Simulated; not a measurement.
# Si with one N guest: a guest moving over a lattice plane, part 3 of 4

Aim: map the energy of Si with one N guest (9 atoms in the cell) over two coordinates, and find its wells, ridges and stiffness.

DFT PBE, scalar-relativistic, plane waves, PAW.

**14. Changing settings: occupations.method methfessel_paxton, occupations.width 0.2, ecutwfc left out**

File input.yaml:

```yaml
crystal:
  lattice:
    - [4.7218258405, 2.7261474201, 1.8874557466]
    - [-4.7218258405, 2.7261474201, 1.8874557466]
    - [0.0, -5.4522948402, 1.8874557466]
  atoms:
    - { symbol: Si, position: [0.0198044603, 0.7179030939, 0.5216794332] }
    - { symbol: Si, position: [0.9801955397, 0.2820969061, 0.4783205668] }
    - { symbol: Si, position: [0.7140043589, 0.7140043589, 0.7140043589] }
    - { symbol: Si, position: [0.2820969061, 0.4783205668, 0.9801955397] }
    - { symbol: Si, position: [0.4783205668, 0.9801955397, 0.2820969061] }
    - { symbol: Si, position: [0.7179030939, 0.5216794332, 0.0198044603] }
    - { symbol: Si, position: [0.2859956411, 0.2859956411, 0.2859956411] }
    - { symbol: Si, position: [0.5216794332, 0.0198044603, 0.7179030939] }
    - { symbol: "N", position: [-0.1987635728, -0.0616539002, -1.4801955397] }
kpoints:
  mp_grid: { grid: [6, 6, 6] }
hamiltonian:
  xc: pbe
  pseudopotentials: { kind: paw, paw: { folder: soft_1 } }
scf:
  occupations: { method: methfessel_paxton, width: 0.2 }
output:
  forces: true
  eigenvalues: true
  stress: true
```

On the command line:

```sh
> dft run input.yaml --threads 4 --pin off --max-ram 8192MiB --backend cpu --events-out ev --progress --plain --runs-dir out
```

What it wrote:

```text
Warning: RAYON_NUM_THREADS=4 ignored (pool sized by the plan → 4); use --threads N
Engine: dft, aarch64-unknown-linux-gnu
Pseudopotentials: kind: paw
Pseudopotential: Si, paw, valence charge 4, recommended cutoff 420 eV (normal), <dir>
Pseudopotential: N, paw, valence charge 5, recommended cutoff 420 eV (normal), <dir>
Functional definition: PBE
  parameter kappa = 0.804
  parameter beta = 0.06672455060314922
  exchange = pbe_x(kappa = kappa, mu = beta*pi^2/3)
  correlation = pbe_c(beta = beta)
Crystal: 9 atoms, lattice volume = 145.776 Å³
Basis set: ecut = 420 eV, 2875 PW (Γ), exchange–correlation on 80×80×80 points (8 copies of the dense FFT grid, shifted against one another)
Bands: 28, of which v1, the nominal top of the filled ones, is band 19 counted from 1 (18 counted from 0)
Symmetry: 1 space group operations
Space group: P1 (ITA 1), of the structure as read, at distance tolerance 5.3e-5 Å
k-points: 112 of 216 (time reversal used)
Non-local potential: Si, projectors of the file, l = 0: 2, l = 1: 2, l = 2: 1
Non-local potential: N, projectors of the file, l = 0: 2, l = 1: 2, l = 2: 1
PAW form: soft (Blöchl's): semilocal exchange-correlation on the pseudo side does not see the compensation charge
PAW one-centre angular grid: Si, 110 points (default); XC on 64 Gauss nodes
PAW one-centre angular grid: N, 110 points (default); XC on 64 Gauss nodes
Initial density: superposition of atomic densities (chi_scale 0.1, normalization cell, long waves kept (reshape's long-wave potential 0.13 eV rms))
Initial wavefunctions: pseudopotential atomic-orbital guess
Functional: x = pbe(κ = 0.804, μ = 0.2195149727645171), c = pbe(β = 0.06672455060314922)
SCF iter   1: F=—  HF=-5467.104719 eV  |F-HF|=—  |Δ(HF+E_count)|=         —  Δρ=4.83e-2  dr2=4.73e0  ethr=3.10e-3  ⟨swp⟩=7.4  Hψ=19007  notcnv=0
preconditioner: auto → Kerker (q_TF=auto, 2.171 Å⁻¹)  [metal: Δε(μ)=0.009 eV  Ē_g=8.417 eV  σ=0.200 eV  W_gap=0.04  n_scr=18 (ndim 8)  ℏωp=18.7 eV  f_vac=0.000  D(μ)=3.20/eV (n_scr^D=18)]
SCF iter   2: F=—  HF=-5466.504258 eV  |F-HF|=—  |Δ(HF+E_count)|=   6.00e-1  S|Δr|=    0.00e0  Δρ=2.79e-2  dr2=1.59e0  ethr=3.10e-3  ⟨swp⟩=1.8  Hψ=4242  notcnv=0  defer=48
SCF iter   3: F=—  HF=-5466.184359 eV  |F-HF|=—  |Δ(HF+E_count)|=   3.20e-1  S|Δr|=    0.00e0  Δρ=3.12e-3  dr2=1.79e-2  ethr=3.10e-3  ⟨swp⟩=2.7  Hψ=5064  notcnv=0  defer=48
SCF iter   4: F=—  HF=-5466.185408 eV  |F-HF|=—  |Δ(HF+E_count)|=   1.05e-3  S|Δr|=    0.00e0  Δρ=9.55e-4  dr2=1.69e-3  ethr=4.82e-5  ⟨swp⟩=2.3  Hψ=5591  notcnv=0  defer=147
SCF iter   5: F=—  HF=-5466.185829 eV  |F-HF|=—  |Δ(HF+E_count)|=   4.21e-4  S|Δr|=    0.00e0  Δρ=1.57e-4  dr2=5.18e-5  ethr=4.57e-6  ⟨swp⟩=2.0  Hψ=4927  notcnv=0  defer=147
SCF iter   6: F=—  HF=-5466.185825 eV  |F-HF|=—  |Δ(HF+E_count)|=   3.37e-6  S|Δr|=    0.00e0  Δρ=2.64e-5  dr2=1.45e-6  ethr=1.40e-7  ⟨swp⟩=2.8  Hψ=5418  notcnv=0  defer=293
SCF iter   7: F=-5466.185826 eV  HF=-5466.185826 eV  |F-HF|=6.72e-9  |Δ(HF+E_count)|=   3.60e-7  S|Δr|=    0.00e0  Δρ=6.48e-6  dr2=8.58e-8  ethr=2.70e-10  ⟨swp⟩=13.3  Hψ=18607  notcnv=0
SCF 1 converged in 7 iterations: F = -5466.185826 eV  dr2 = 8.58e-8
SCF converged after 7 iterations
Stability not checked: this state was not tested for a lower state beside it, because cold or Methfessel-Paxton smearing, or corrected tetrahedra, fill the levels in a way that the test cannot read (fill_not_monotonic; see scf.lower_state_search)
Free energy (F): -5466.185826 eV
Harris-Foulkes:  -5466.185826 eV  (|F-HF|=6.72e-9)
Internal energy: -5466.185877 eV  (E = F + TS)
E sigma→0 (E₀):  -5466.185838 eV
Entropy (-TS):   0.000051 eV (0.006 meV/atom)
Fermi energy:    7.904411 eV
--- Per-component energies (eV) ---
  E_band       = 82.952873
  E_kinetic    = 454.522967
  E_local      = -411.653426  (includes V_loc(G=0)·N_el)
  E_nonlocal   = 216.348173
  E_hartree    = 156.704995
  E_xc         = -512.549680
  E_vxc        = -459.313459  (∫ρ·V_xc dr)
  E_paw        = -4217.898742  (= ΣΔE_a)
  E_vpaw       = -30.361746  (= ΣTr[D̂ρ^β])
  E_aug_tail   = 0.001092  (compensation charges beyond the density's cutoff)
  E_ewald      = -1151.661256
  E_smearing   = 0.000051  (= −TS)
  E_closure    = 0.000000  (closes the sum)
  Σ components = -5466.185826   (vs F -5466.185826, Δ=0.00e0)
--- Forces (eV/Å), atoms counted from 1 ---
  atom   1  Si    -1.21069464     0.79227738     0.10836368
  atom   2  Si     0.82224443    -1.03572535    -0.21524544
  atom   3  Si    -0.57997648    -0.00547948    -0.03830065
  atom   4  Si    -0.56339469     0.30219183     0.13620913
  atom   5  Si     0.44848253     0.08163758    -0.60521571
  atom   6  Si     0.73555726    -0.10973228    -0.16665656
  atom   7  Si    -0.33712689    -0.01074160    -0.09863418
  atom   8  Si    -0.16426745    -0.62912672     0.25848695
  atom   9  N      0.84920930     0.61471199     0.62103735
  max |Σ_I F_I| component: 4.46e-5 eV/Å
--- Stress (GPa, compression-positive) ---
        2.075636       2.026103      -1.006052
        2.026103       1.827346      -0.413336
       -1.006053      -0.413336       4.248509
  P = ⅓ Tr σ = 2.7172 GPa (27.172 kbar)
--- Band table (eV; the first three rows and the last of 112) ---
  k-point 0: bands = ["-8.3206", "-3.4226", "-1.6849", "-0.7796", "0.1416", "0.1534", "0.9581", "1.3067", "1.8131", "2.3676", "2.9030", "3.6166", "3.9212", "4.9185", "5.9974", "6.2601", "6.8748", "7.8389", "8.5848", "9.0338", "9.9292", "10.5986", "11.1192", "12.1255", "12.4866", "12.7312", "12.9896", "13.1802"]
  k-point 1: bands = ["-8.2950", "-3.3649", "-1.7285", "-1.0196", "-0.6371", "0.1871", "1.3075", "1.5402", "1.8991", "2.4887", "3.2248", "4.1589", "4.5917", "4.8940", "5.4405", "5.8549", "7.1873", "7.8009", "8.2231", "8.9087", "10.2290", "10.8237", "11.2472", "11.4820", "11.7227", "12.2110", "12.7278", "12.9608"]
  k-point 2: bands = ["-8.2428", "-3.1521", "-1.8888", "-1.6337", "-1.3066", "0.2051", "1.4467", "1.6380", "2.5503", "3.1210", "3.8332", "4.2683", "4.9020", "5.3081", "5.7343", "6.0789", "6.6435", "7.6599", "7.8852", "8.4951", "9.6918", "10.2396", "10.7383", "10.9790", "11.3555", "11.8558", "12.1872", "13.0131"]
  k-point 111: bands = ["-8.1347", "-2.9409", "-2.2752", "-1.9895", "-1.5399", "-0.7337", "1.4407", "2.0517", "3.2549", "3.8161", "4.0547", "4.8221", "5.0351", "5.1811", "6.6941", "7.0717", "7.2083", "7.5737", "8.1709", "8.8223", "10.1993", "10.5738", "10.7352", "10.8423", "11.0096", "11.0779", "11.3137", "11.7087"]
```

It took 11 s on 4 threads of Arm Neoverse V1, shared host; peak memory 0.62 GiB.

```
    run     ending        energy change  pressure (GPa)  gap (eV)  force (eV/Å)  cycles  time
step 13  converged                    0             2.7      0.00          1.45       7  15 s
variant  converged  +0.1 meV/atom (σ→0)             2.7      0.00          1.45       7  11 s
```

Changing the smearing leaves the energy as it was (+0.1 meV/atom).

**15. Energy over the grid**

90 points were computed, and 54 have no value (skipped by design, atoms too close, or no result). Energies in eV, from the lowest computed point:

| place of N9 along a2 ↓, place of N9 along a1 → | 0/12 | 1/12 | 2/12 | 3/12 | 4/12 | 5/12 | 6/12 | 7/12 | 8/12 | 9/12 | 10/12 | 11/12 |
| --- | --- | --- | --- | --- | --- | --- | --- | --- | --- | --- | --- | --- |
| 11/12 | – | – | 6.5 | 1.6 | 3.8 | 1.8 | 1.0 | 1.0 | 0.9 | 1.3 | 8.1 | – |
| 10/12 | – | 7.8 | 0.6 | 0.5 | 1.5 | 1.2 | 1.2 | 0.3 | 5.6 | – | – | 16.0 |
| 9/12 | 3.8 | 1.0 | 1.0 | 0.4 | 0.2 | 0.6 | 0.5 | 0.6 | – | – | – | – |
| 8/12 | 5.0 | 1.0 | 1.9 | 3.5 | 1.9 | 0.1 | 0.0 | 1.1 | – | – | – | – |
| 7/12 | 2.6 | 2.7 | – | – | – | 6.8 | 0.6 | 0.9 | 12.7 | – | – | – |
| 6/12 | 2.9 | 7.5 | – | – | – | – | 0.4 | 0.7 | 1.9 | 4.9 | 5.0 | 2.4 |
| 5/12 | 2.2 | 6.3 | – | – | – | – | 3.2 | 3.1 | 1.0 | 0.6 | 1.2 | 1.8 |
| 4/12 | 1.7 | 1.9 | – | – | – | – | – | – | 7.4 | 0.6 | 2.0 | 2.0 |
| 3/12 | 1.6 | 1.6 | 1.9 | 3.0 | 7.9 | – | – | – | – | 1.6 | 2.6 | 1.6 |
| 2/12 | – | 9.6 | 2.2 | 1.2 | 6.8 | – | – | – | – | 1.7 | 2.3 | 7.5 |
| 1/12 | – | – | 8.6 | 2.1 | 3.4 | – | – | – | 5.0 | 1.0 | 8.1 | – |
| 0/12 | – | – | – | 3.6 | 5.1 | 2.0 | 2.2 | 2.1 | 1.3 | 1.1 | – | – |

On the same grid, largest force on an atom (eV/Å):

| place of N9 along a2 ↓, place of N9 along a1 → | 0/12 | 1/12 | 2/12 | 3/12 | 4/12 | 5/12 | 6/12 | 7/12 | 8/12 | 9/12 | 10/12 | 11/12 |
| --- | --- | --- | --- | --- | --- | --- | --- | --- | --- | --- | --- | --- |
| 11/12 | – | – | 45 | 14 | 16 | 6 | 1 | 1 | 2 | 11 | 48 | – |
| 10/12 | – | 46 | 6 | 3 | 3 | 1 | 1 | 2 | 36 | – | – | 61 |
| 9/12 | 26 | 2 | 2 | 2 | 2 | 2 | 3 | 11 | – | – | – | – |
| 8/12 | 30 | 2 | 10 | 25 | 18 | 3 | 2 | 13 | – | – | – | – |
| 7/12 | 11 | 11 | – | – | – | 40 | 3 | 5 | 68 | – | – | – |
| 6/12 | 16 | 38 | – | – | – | – | 7 | 2 | 7 | 28 | 31 | 11 |
| 5/12 | 6 | 37 | – | – | – | – | 27 | 20 | 4 | 2 | 2 | 3 |
| 4/12 | 2 | 11 | – | – | – | – | – | – | 44 | 3 | 4 | 1 |
| 3/12 | 5 | 5 | 6 | 16 | 42 | – | – | – | – | 8 | 13 | 5 |
| 2/12 | – | 50 | 8 | 3 | 38 | – | – | – | – | 9 | 13 | 46 |
| 1/12 | – | – | 49 | 13 | 15 | – | – | – | 28 | 3 | 45 | – |
| 0/12 | – | – | – | 25 | 29 | 10 | 16 | 11 | 3 | 4 | – | – |

On the same grid, pressure (GPa):

```tsv
place of N9 along a2 ↓, place of N9 along a1 →	0/12	1/12	2/12	3/12	4/12	5/12	6/12	7/12	8/12	9/12	10/12	11/12
11/12	–	–	25.6	11.9	12.3	6.4	3.2	2.7	3.9	10.2	32.0	–
10/12	–	24.5	6.8	3.6	4.1	3.1	3.2	5.0	20.6	–	–	52.1
9/12	18.4	4.6	2.3	2.5	2.3	2.1	3.8	10.6	–	–	–	–
8/12	19.3	5.0	8.6	15.5	12.3	4.6	2.7	10.9	–	–	–	–
7/12	15.2	14.2	–	–	–	22.2	3.5	5.2	32.7	–	–	–
6/12	13.4	27.9	–	–	–	–	7.0	2.3	6.8	17.0	18.9	13.3
5/12	9.1	24.0	–	–	–	–	19.9	13.5	4.9	2.8	3.7	5.8
4/12	6.3	11.8	–	–	–	–	–	–	24.2	6.2	5.8	5.8
3/12	9.0	8.9	9.5	13.4	28.7	–	–	–	–	12.9	10.6	8.7
2/12	–	28.1	9.5	6.2	23.4	–	–	–	–	11.7	14.1	27.5
1/12	–	–	27.8	11.9	17.7	–	–	–	17.5	6.5	26.8	–
0/12	–	–	–	18.1	18.3	12.6	12.1	9.6	4.1	5.4	–	–
```

(Continued in part 4 of 4.)
